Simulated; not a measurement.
# Ge2Mo: from a guess to a relaxed structure, part 2 of 2

The task: take a trial cell of Ge2Mo to zero force and stress.

DFT PBE, scalar-relativistic, plane waves, PAW.

## Step 4: Final relaxation

File input.yaml:

```yaml
crystal:
  lattice:
    - [6.34299994, 0.0, 0.0]
    - [0.0, 3.45099998, 0.0]
    - [0.0, 0.0, 8.58199978]
  atoms:
    - { symbol: Ge, position: [0.86500001, 0.25, 0.54070001] }
    - { symbol: Ge, position: [0.63499999, 0.75, 0.04070001] }
    - { symbol: Ge, position: [0.36500001, 0.25, 0.95929999] }
    - { symbol: Ge, position: [0.13499999, 0.75, 0.45929999] }
    - { symbol: Ge, position: [0.93690002, 0.25, 0.13190002] }
    - { symbol: Ge, position: [0.56309998, 0.75, 0.63190002] }
    - { symbol: Ge, position: [0.43690002, 0.25, 0.36809998] }
    - { symbol: Ge, position: [0.06309998, 0.75, 0.86809998] }
    - { symbol: Mo, position: [0.2498, 0.25, 0.67160001] }
    - { symbol: Mo, position: [0.2502, 0.75, 0.17160001] }
    - { symbol: Mo, position: [0.7498, 0.25, 0.82839999] }
    - { symbol: Mo, position: [0.7502, 0.75, 0.32839999] }
basis:
  ecutwfc: 420
kpoints:
  mp_grid: { grid: [6, 12, 6] }
hamiltonian:
  xc: pbe
scf:
  occupations: { method: gaussian, width: 0.1 }
output:
  forces: true
  stress: true
  eigenvalues: true
  write_density: true
  write_potential: true
  elf: true
  volumetric_format: npy
relax:
  adjacent_minimum: "off"
  f_tol: 0.01
  max_steps: 80
  cell: { stress_tol: 0.05 }
```

On the command line:

```console
$ dft run input.yaml --threads 1 --pin off --max-ram 2560MiB --backend cpu --events-out ev --progress --plain --runs-dir out
```

What it wrote:

```text
Warning: RAYON_NUM_THREADS=1 ignored (pool sized by the plan → 1); use --threads N
Engine: dft, x86_64-unknown-linux-gnu
Pseudopotentials: kind: paw
Pseudopotential: Ge, paw, valence charge 14, recommended cutoff 420 eV (normal), Ge.paw
Pseudopotential: Mo, paw, valence charge 14, recommended cutoff 420 eV (normal), Mo.paw
Functional definition: PBE
  parameter kappa = 0.804
  parameter beta = 0.06672455060314922
  exchange = pbe_x(kappa = kappa, mu = beta*pi^2/3)
  correlation = pbe_c(beta = beta)
Crystal: 12 atoms, lattice volume = 187.857 Å³
Basis set: ecut = 420 eV, 3679 PW (Γ), exchange–correlation on 90×48×120 points (8 copies of the dense FFT grid, shifted against one another)
Bands: 101, of which v1, the nominal top of the filled ones, is band 84 counted from 1 (83 counted from 0)
Symmetry: 8 space group operations
Space group: Pnma (ITA 62), of the structure as read, at distance tolerance 5.7e-5 Å
k-points: 112 of 432
Non-local potential: Ge, projectors of the file, l = 0: 2, l = 1: 2, l = 2: 3, l = 3: 1
Non-local potential: Mo, projectors of the file, l = 0: 3, l = 1: 2, l = 2: 2, l = 3: 1
PAW form: soft (Blöchl's): semilocal exchange-correlation on the pseudo side does not see the compensation charge
PAW one-centre angular grid: Ge, 590 points (default); XC on 64 Gauss nodes
PAW one-centre angular grid: Mo, 590 points (default); XC on 64 Gauss nodes
Initial density: superposition of atomic densities (neutral atoms: chi_scale 0, normalization atom), corrected by the library's trained network
Initial wavefunctions: pseudopotential atomic-orbital guess
Functional: x = pbe(κ = 0.804, μ = 0.2195149727645171), c = pbe(β = 0.06672455060314922)
SCF iter   1: F=—  HF=-54185.821914 eV  |F-HF|=—  |Δ(HF+E_count)|=         —  Δρ=4.79e-3  dr2=2.66e-2  ethr=1.77e-3  ⟨swp⟩=5.5  Hψ=37988  notcnv=0  defer=30
preconditioner: auto → Kerker (q_TF=auto, 2.678 Å⁻¹)  [metal: Δε(μ)=0.053 eV  Ē_g=19.098 eV  σ=0.100 eV  W_gap=0.28  n_scr=60 (ndim 8)  ℏωp=31.6 eV  f_vac=0.000  D(μ)=1.44/eV (n_scr^D=4)]
SCF iter   2: F=—  HF=-54185.829092 eV  |F-HF|=—  |Δ(HF+E_count)|=   7.18e-3  Δρ=2.81e-3  dr2=1.01e-2  ethr=1.58e-5  ⟨swp⟩=2.0  Hψ=14691  notcnv=0  defer=45
SCF iter   3: F=—  HF=-54185.830898 eV  |F-HF|=—  |Δ(HF+E_count)|=   1.81e-3  Δρ=2.74e-4  dr2=2.30e-4  ethr=6.02e-6  ⟨swp⟩=2.0  Hψ=13208  notcnv=0  defer=45
SCF iter   4: F=—  HF=-54185.830867 eV  |F-HF|=—  |Δ(HF+E_count)|=   3.12e-5  Δρ=8.25e-5  dr2=1.69e-5  ethr=1.37e-7  ⟨swp⟩=2.0  Hψ=13348  notcnv=0  defer=45
SCF iter   5: F=—  HF=-54185.831013 eV  |F-HF|=—  |Δ(HF+E_count)|=   1.46e-4  Δρ=3.08e-5  dr2=1.40e-6  ethr=1.01e-8  ⟨swp⟩=2.2  Hψ=17453  notcnv=0  defer=45
SCF iter   6: F=—  HF=-54185.831012 eV  |F-HF|=—  |Δ(HF+E_count)|=   1.63e-6  Δρ=1.23e-5  dr2=3.25e-7  ethr=8.34e-10  ⟨swp⟩=2.0  Hψ=17834  notcnv=0  defer=45
SCF iter   7: F=-54185.831012 eV  HF=-54185.831012 eV  |F-HF|=1.06e-8  |Δ(HF+E_count)|=   1.04e-8  Δρ=2.60e-6  dr2=2.12e-8  ethr=5.95e-11  ⟨swp⟩=11.4  Hψ=71512  notcnv=0
SCF 1 converged in 7 iterations: F = -54185.831012 eV  dr2 = 2.12e-8
relax step   1: F+E_penalty+E_count = -54185.83101179 eV  Δ(F+E_penalty+E_count) = +0.000e0 eV  max|allowed force component| = 7.874e-2 eV/Å  Δτ_max = 0.0000 Å  P = +3.827 GPa  Ω = 187.857 Å³  (7 SCF iters, dr2 threshold 1.00e-7 eV, accepted)
[... 13 lines left out ...]
relax step   2: F+E_penalty+E_count = -54185.86271919 eV  Δ(F+E_penalty+E_count) = -3.171e-2 eV  max|allowed force component| = 7.503e-2 eV/Å  Δτ_max = 0.0077 Å  P = -2.196 GPa  Ω = 195.006 Å³  energy of the carried Pulay correction = -2.000e-3 eV  (6 SCF iters, dr2 threshold 1.20e-6 eV, accepted)
[... 12 lines left out ...]
relax step   3: F+E_penalty+E_count = -54185.88403810 eV  Δ(F+E_penalty+E_count) = -2.132e-2 eV  max|allowed force component| = 4.008e-2 eV/Å  Δτ_max = 0.0085 Å  P = -0.098 GPa  Ω = 192.395 Å³  energy of the carried Pulay correction = -1.278e-3 eV  (6 SCF iters, dr2 threshold 1.20e-6 eV, accepted)
[... 11 lines left out ...]
relax step   4: F+E_penalty+E_count = -54185.88432516 eV  Δ(F+E_penalty+E_count) = -2.871e-4 eV  max|allowed force component| = 1.447e-2 eV/Å  Δτ_max = 0.0042 Å  P = +0.047 GPa  Ω = 192.226 Å³  energy of the carried Pulay correction = -1.231e-3 eV  (6 SCF iters, dr2 threshold 1.00e-7 eV, accepted)
[... 11 lines left out ...]
relax step   5: F+E_penalty+E_count = -54185.88442879 eV  Δ(F+E_penalty+E_count) = -1.036e-4 eV  max|allowed force component| = 3.305e-3 eV/Å  Δτ_max = 0.0018 Å  P = +0.001 GPa  Ω = 192.276 Å³  energy of the carried Pulay correction = -1.245e-3 eV  (6 SCF iters, dr2 threshold 1.51e-8 eV, accepted)
[... 10 lines left out ...]
relax step   6: F+E_penalty+E_count = -54185.88565534 eV  Δ(F+E_penalty+E_count) = -1.227e-3 eV  max|allowed force component| = 3.250e-3 eV/Å  Δτ_max = 0.0000 Å  P = -0.000 GPa  Ω = 192.276 Å³  stress off target by 6.57e-3 GPa  SCF on the basis re-selected at this cell (its energy is not comparable with the rows above)  (6 SCF iters)
basis re-selected at this cell: Δ(F+E_penalty+E_count) = -1.227e-3 eV, ΔP = -0.001 GPa vs the last step (what re-selecting the basis moved, of the pressure what is left beyond the Pulay correction that the steps carried, after the strain that the cell walked since its last selection, with what the two solves' SCF thresholds leave and, on support functions, any second-order correction that the steps lacked; it is no measure of the basis error at this ecutwfc). This SCF's stress stands 6.57e-3 GPa from its target on what of the cell is left free (relax.cell.stress_tol is 5.00e-2 GPa) and its largest allowed force component is 3.25e-3 eV/Å (relax.f_tol is 1.00e-2 eV/Å): within both
SCF converged after 6 iterations
Free energy (F): -54185.885655 eV
Harris-Foulkes:  -54185.885655 eV  (|F-HF|=0.00e0)
Internal energy: -54185.878380 eV  (E = F + TS)
E sigma→0 (E₀):  -54185.882018 eV
Entropy (-TS):   -0.007275 eV (-0.606 meV/atom)
Fermi energy:    15.606817 eV
--- Per-component energies (eV) ---
  E_band       = -902.740787
  E_kinetic    = 2666.209836
  E_local      = -19561.550591  (includes V_loc(G=0)·N_el)
  E_nonlocal   = 3925.280273
  E_hartree    = 8296.866971
  E_xc         = -1344.546254
  E_vxc        = -1441.751080  (∫ρ·V_xc dr)
  E_paw        = -28968.182974  (= ΣΔE_a)
  E_vpaw       = -3084.665941  (= ΣTr[D̂ρ^β])
  E_aug_tail   = 0.002604  (compensation charges beyond the density's cutoff)
  E_ewald      = -19199.958246
  E_smearing   = -0.007275  (= −TS)
  E_closure    = 0.000000  (closes the sum)
  Σ components = -54185.885655   (vs F -54185.885655, Δ=0.00e0)
--- Forces (eV/Å), atoms counted from 1 ---
  atom   1  Ge     0.00044327     0.00000000     0.00324995
  atom   2  Ge    -0.00044327     0.00000000     0.00324995
  atom   3  Ge     0.00044327     0.00000000    -0.00324995
  atom   4  Ge    -0.00044327    -0.00000000    -0.00324995
  atom   5  Ge    -0.00031646    -0.00000000     0.00034755
  atom   6  Ge     0.00031646     0.00000000     0.00034755
  atom   7  Ge    -0.00031646     0.00000000    -0.00034755
  atom   8  Ge     0.00031646    -0.00000000    -0.00034755
  atom   9  Mo    -0.00027237     0.00000000     0.00224363
  atom  10  Mo     0.00027237    -0.00000000     0.00224363
  atom  11  Mo    -0.00027237     0.00000000    -0.00224363
  atom  12  Mo     0.00027237    -0.00000000    -0.00224363
  max |Σ_I F_I| component: 5.20e-18 eV/Å
--- Stress (GPa, compression-positive) ---
       -0.004864       0.000000       0.000000
        0.000000       0.006569       0.000000
        0.000000       0.000000      -0.001847
  P = ⅓ Tr σ = -0.0000 GPa (-0.000 kbar)
--- Band table (eV; the first three rows and the last of 112) ---
  k-point 0: bands = ["-45.1611", "-45.1607", "-45.1553", "-45.1552", "-19.3616", "-19.3549", "-19.3105", "-19.3067", "-19.2774", "-19.2678", "-19.2525", "-19.2523", "-19.2446", "-19.2444", "-19.2428", "-19.2425", "-9.0456", "-9.0447", "-8.9728", "-8.9681", "-8.8696", "-8.8667", "-8.8664", "-8.8636", "-8.8586", "-8.8526", "-8.8472", "-8.8464", "-8.8462", "-8.8371", "-8.8120", "-8.8023", "-8.7960", "-8.7930", "-8.7911", "-8.7834", "-8.7748", "-8.7697", "-8.7679", "-8.7679", "-8.7650", "-8.7640", "-8.7517", "-8.7501", "-8.7489", "-8.7487", "-8.7403", "-8.7386", "-8.7362", "-8.7350", "-8.7228", "-8.7211", "-8.7201", "-8.7191", "-8.6967", "-8.6956", "2.6729", "3.8551", "5.7313", "5.9441", "6.2156", "6.4714", "8.4456", "8.9588", "10.7541", "11.3737", "11.4912", "12.1739", "12.2896", "12.7950", "12.9150", "13.3247", "13.6440", "13.6580", "13.8081", "14.0366", "14.2134", "14.2743", "14.5481", "14.7098", "14.9030", "15.0708", "15.1968", "15.3176", "15.5454", "15.8563", "16.3133", "16.7214", "17.1001", "18.1346", "18.1863", "18.5575", "18.6444", "18.7213", "19.3765", "19.3789", "19.4639", "19.9631", "20.0177", "20.0236", "20.4562"]
[... 3 lines left out ...]
--- Relaxed structure (5 steps of the walk, 5 accepted, 1 SCFs on fresh bases) ---
  F+E_penalty+E_count = -54185.88565534 eV   max|allowed force component| = 3.250e-3 eV/Å   (the final SCF, on the basis selected at the relaxed cell)
  cell:  # Å, volume = 192.2761 Å³
    - [6.401055938831365, 0.0, 0.0]
    - [0.0, 3.4773993626554773, 0.0]
    - [0.0, 0.0, 8.638115728512922]
  atoms:
    - { symbol: Ge, position: [0.8640101268592937, 0.25, 0.5409240726192817] }
    - { symbol: Ge, position: [0.6359898731407062, 0.75, 0.04092407261928158] }
    - { symbol: Ge, position: [0.36401012685929385, 0.25, 0.9590759273807188] }
    - { symbol: Ge, position: [0.13598987314070624, 0.75, 0.45907592738071845] }
    - { symbol: Ge, position: [0.9387637370355929, 0.25, 0.1327445939443622] }
    - { symbol: Ge, position: [0.5612362629644071, 0.75, 0.6327445939443623] }
    - { symbol: Ge, position: [0.4387637370355929, 0.25, 0.36725540605563795] }
    - { symbol: Ge, position: [0.06123626296440707, 0.75, 0.867255406055638] }
    - { symbol: Mo, position: [0.2494278010994798, 0.25, 0.6710951244401947] }
    - { symbol: Mo, position: [0.2505721989005202, 0.75, 0.17109512444019456] }
    - { symbol: Mo, position: [0.7494278010994797, 0.25, 0.8289048755598055] }
    - { symbol: Mo, position: [0.7505721989005202, 0.75, 0.3289048755598055] }
```

Run time: 18 min. Hardware: 1 thread of AMD EPYC 7R43 (Zen 3), shared host; peak memory 1.5 GiB.

Relaxation path:

| step | energy from step 1 (eV/cell) | largest force component (eV/Å) | pressure (GPa) | volume (Å³) |
| --- | --- | --- | --- | --- |
| 1 | 0.0000 | 0.0787 | 3.83 | 187.86 |
| 2 | -0.0317 | 0.0750 | -2.20 | 195.01 |
| 3 | -0.0530 | 0.0401 | -0.10 | 192.40 |
| 4 | -0.0533 | 0.0145 | 0.05 | 192.23 |
| 5 | -0.0534 | 0.0033 | 0.00 | 192.28 |
| 6 | -0.0546 | 0.0032 | 0.00 | 192.28 |

Step 1 is the start. Step 6 repeats the geometry before it on a plane-wave basis chosen anew for that cell, so its energy need not be comparable with the rows above.

|  | before | after | change |
| --- | --- | --- | --- |
| a (Å) | 6.343 | 6.401 | +0.9 % |
| b (Å) | 3.451 | 3.477 | +0.8 % |
| c (Å) | 8.582 | 8.638 | +0.7 % |
| volume (Å³/atom) | 15.65 | 16.02 | +2.4 % |
| shortest distance (Å) | 2.530 | 2.560 | +1.2 % |
| space group (0.01 Å) | Pnma | Pnma | same |

Forces and stress were held to the start's 8 operations: a distortion of lower symmetry was not tested.

Density in a lattice plane of the grid's cell (edges 6.40 and 8.64 Å, at 0.250 of the third edge), which holds Ge and Mo.

Values in e/Å³, 12 rows by 8 columns:
```
 0.15  0.14  0.74 12.13  0.53  0.49  2.07  0.44
 0.19  0.19  0.38  0.43  0.26  1.69  6.49  1.54
 0.17  0.49  2.72  0.49  0.18  0.50  2.72  0.48
 0.26  1.61  6.49  1.62  0.19  0.19  0.38  0.43
 0.51  0.48  2.07  0.45  0.15  0.14  0.72 12.51
 0.45  0.21  0.24  0.31  0.23  0.14  0.72 11.66
 0.15  0.10  0.22  2.65  2.88  0.26  0.27  0.35
 0.09  0.08  0.23  5.12  5.64  0.30  0.18  0.17
 0.28  0.14  0.19  0.36  0.28  0.14  0.19  0.36
 4.80  0.29  0.18  0.17  0.08  0.07  0.22  4.62
 2.57  0.25  0.27  0.35  0.15  0.10  0.22  2.47
 0.23  0.14  0.74 11.32  0.48  0.21  0.23  0.31
```
Columns run along the first of these edges and rows up along the second, over one cell in 8 and 12 even steps from the bottom left corner. Atoms in the plane (fractional): Ge at (0.86, 0.54), Ge at (0.36, 0.96), Ge at (0.94, 0.13), Ge at (0.44, 0.37), Mo at (0.25, 0.67), Mo at (0.75, 0.83).

ELF in the same plane.

Values, 12 rows by 8 columns:
```
0.23 0.15 0.36 0.06 0.44 0.22 0.56 0.23
0.29 0.25 0.47 0.54 0.47 0.50 0.38 0.48
0.34 0.20 0.65 0.20 0.33 0.21 0.65 0.19
0.48 0.50 0.38 0.48 0.28 0.25 0.47 0.54
0.44 0.21 0.56 0.23 0.23 0.15 0.36 0.06
0.34 0.31 0.28 0.57 0.37 0.14 0.35 0.03
0.21 0.10 0.33 0.20 0.20 0.41 0.49 0.46
0.09 0.06 0.38 0.14 0.14 0.52 0.33 0.31
0.37 0.28 0.45 0.50 0.37 0.28 0.46 0.50
0.13 0.53 0.33 0.31 0.09 0.07 0.38 0.13
0.19 0.42 0.49 0.46 0.21 0.10 0.33 0.19
0.37 0.13 0.35 0.04 0.34 0.31 0.28 0.57
```
Columns run along the first of these edges and rows up along the second, over one cell in 8 and 12 even steps from the bottom left corner. Atoms in the plane (fractional): Ge at (0.86, 0.54), Ge at (0.36, 0.96), Ge at (0.94, 0.13), Ge at (0.44, 0.37), Mo at (0.25, 0.67), Mo at (0.75, 0.83).

Both are smooth fields of the valence electrons: close to the nuclei they are not physical.

Maxima of ELF outside the ion cores: 0.59 beside Ge, off the lines to its neighbours, 1.3 Å from Ge; 0.58 on the Ge–Mo line, 1.2 Å from Ge; 0.56 between the atoms, 1.4 Å from Ge.

## Step 5: Changing settings: lower_state_search off, eigensolver.kind davidson

File input.yaml:

```yaml
crystal:
  lattice:
    - [6.4010559388, 0.0, 0.0]
    - [0.0, 3.4773993627, 0.0]
    - [0.0, 0.0, 8.6381157285]
  atoms:
    - { symbol: Ge, position: [0.8640101269, 0.25, 0.5409240726] }
    - { symbol: Ge, position: [0.6359898731, 0.75, 0.0409240726] }
    - { symbol: Ge, position: [0.3640101269, 0.25, 0.9590759274] }
    - { symbol: Ge, position: [0.1359898731, 0.75, 0.4590759274] }
    - { symbol: Ge, position: [0.938763737, 0.25, 0.1327445939] }
    - { symbol: Ge, position: [0.561236263, 0.75, 0.6327445939] }
    - { symbol: Ge, position: [0.438763737, 0.25, 0.3672554061] }
    - { symbol: Ge, position: [0.061236263, 0.75, 0.8672554061] }
    - { symbol: Mo, position: [0.2494278011, 0.25, 0.6710951244] }
    - { symbol: Mo, position: [0.2505721989, 0.75, 0.1710951244] }
    - { symbol: Mo, position: [0.7494278011, 0.25, 0.8289048756] }
    - { symbol: Mo, position: [0.7505721989, 0.75, 0.3289048756] }
basis:
  ecutwfc: 420
kpoints:
  mp_grid: { grid: [6, 12, 6] }
hamiltonian:
  xc: pbe
scf:
  occupations: { method: gaussian, width: 0.1 }
  lower_state_search: "off"
  eigensolver: { kind: davidson }
output:
  forces: true
  eigenvalues: true
  stress: true
```

On the command line:

```console
$ dft run input.yaml --threads 1 --pin off --max-ram 2560MiB --backend cpu --events-out ev --progress --plain --runs-dir out
```

What it wrote (excerpt; [...] marks lines left out):

```text
Warning: RAYON_NUM_THREADS=1 ignored (pool sized by the plan → 1); use --threads N
[...]
[... 4 set-up lines as earlier in the session ...]
[...]
Crystal: 12 atoms, lattice volume = 192.276 Å³
Basis set: ecut = 420 eV, 3767 PW (Γ), exchange–correlation on 90×48×120 points (8 copies of the dense FFT grid, shifted against one another)
Bands: 101, of which v1, the nominal top of the filled ones, is band 84 counted from 1 (83 counted from 0)
[... 1 set-up line as earlier in the session ...]
Space group: Pnma (ITA 62), of the structure as read, at distance tolerance 5.8e-5 Å
k-points: 112 of 432
[...]
SCF iter   1: F=—  HF=-54185.878426 eV  |F-HF|=—  |Δ(HF+E_count)|=         —  Δρ=4.79e-3  dr2=2.94e-2  ethr=1.77e-3  ⟨swp⟩=5.9  Hψ=44193  notcnv=0
[...]
SCF converged after 7 iterations
Free energy (F): -54185.885655 eV
[...]
E sigma→0 (E₀):  -54185.882018 eV
Entropy (-TS):   -0.007275 eV (-0.606 meV/atom)
Fermi energy:    15.606790 eV
[...]
--- Forces (eV/Å), atoms counted from 1 ---
  atom   1  Ge     0.00042145     0.00000000     0.00326801
  atom   2  Ge    -0.00042145    -0.00000000     0.00326801
  atom   3  Ge     0.00042145    -0.00000000    -0.00326801
  atom   4  Ge    -0.00042145     0.00000000    -0.00326801
  atom   5  Ge    -0.00029738     0.00000000     0.00037479
  atom   6  Ge     0.00029738     0.00000000     0.00037479
  atom   7  Ge    -0.00029738     0.00000000    -0.00037479
  atom   8  Ge     0.00029738     0.00000000    -0.00037479
[...]
--- Stress (GPa, compression-positive) ---
       -0.005012       0.000000       0.000000
        0.000000       0.006421       0.000000
        0.000000       0.000000      -0.001902
  P = ⅓ Tr σ = -0.0002 GPa (-0.002 kbar)
--- Band table (eV; the first three rows and the last of 112) ---
[...]
```

It took 4.4 min on 1 thread of AMD EPYC 7R43 (Zen 3), shared host; peak memory 1.3 GiB.

```tsv
run	ending	energy change	pressure (GPa)	gap (eV)	force (eV/Å)	cycles	time
step 4	converged	0	0.0	0.00	0.00	-	18 min
variant	converged	0.0 meV/atom	0.0	0.00	0.00	7	4.4 min
```

The changed input (search for lower states and solver) leaves the energy the same to the digits printed.

## Step 6: Summary of results

This closing draws on all 2 parts. Changes of volume or cell count from the first structure of part 1.

```
                              quantity                                                                      value
symmetry at the end (tolerance 0.05 Å)                                                  space group Pnma (No. 62)
                     conventional cell  a = 6.401 Å, b = 3.477 Å, c = 8.638 Å, α = 90.00°, β = 90.00°, γ = 90.00°
                                volume                                                              16.02 Å³/atom
              energy over the elements                                                              -0.16 eV/atom
                       gap on the mesh                                                               none (metal)
```

In words: The space group Pnma (No. 62) is kept, and the volume per atom grows by 2.4 % from the first guess. A negative formation energy is needed for stability but isn't enough; other structures and compounds were not set against it here. No finished test with a distortion of lower symmetry is shown, so the end may be a saddle point. Other magnetic orders were not searched.
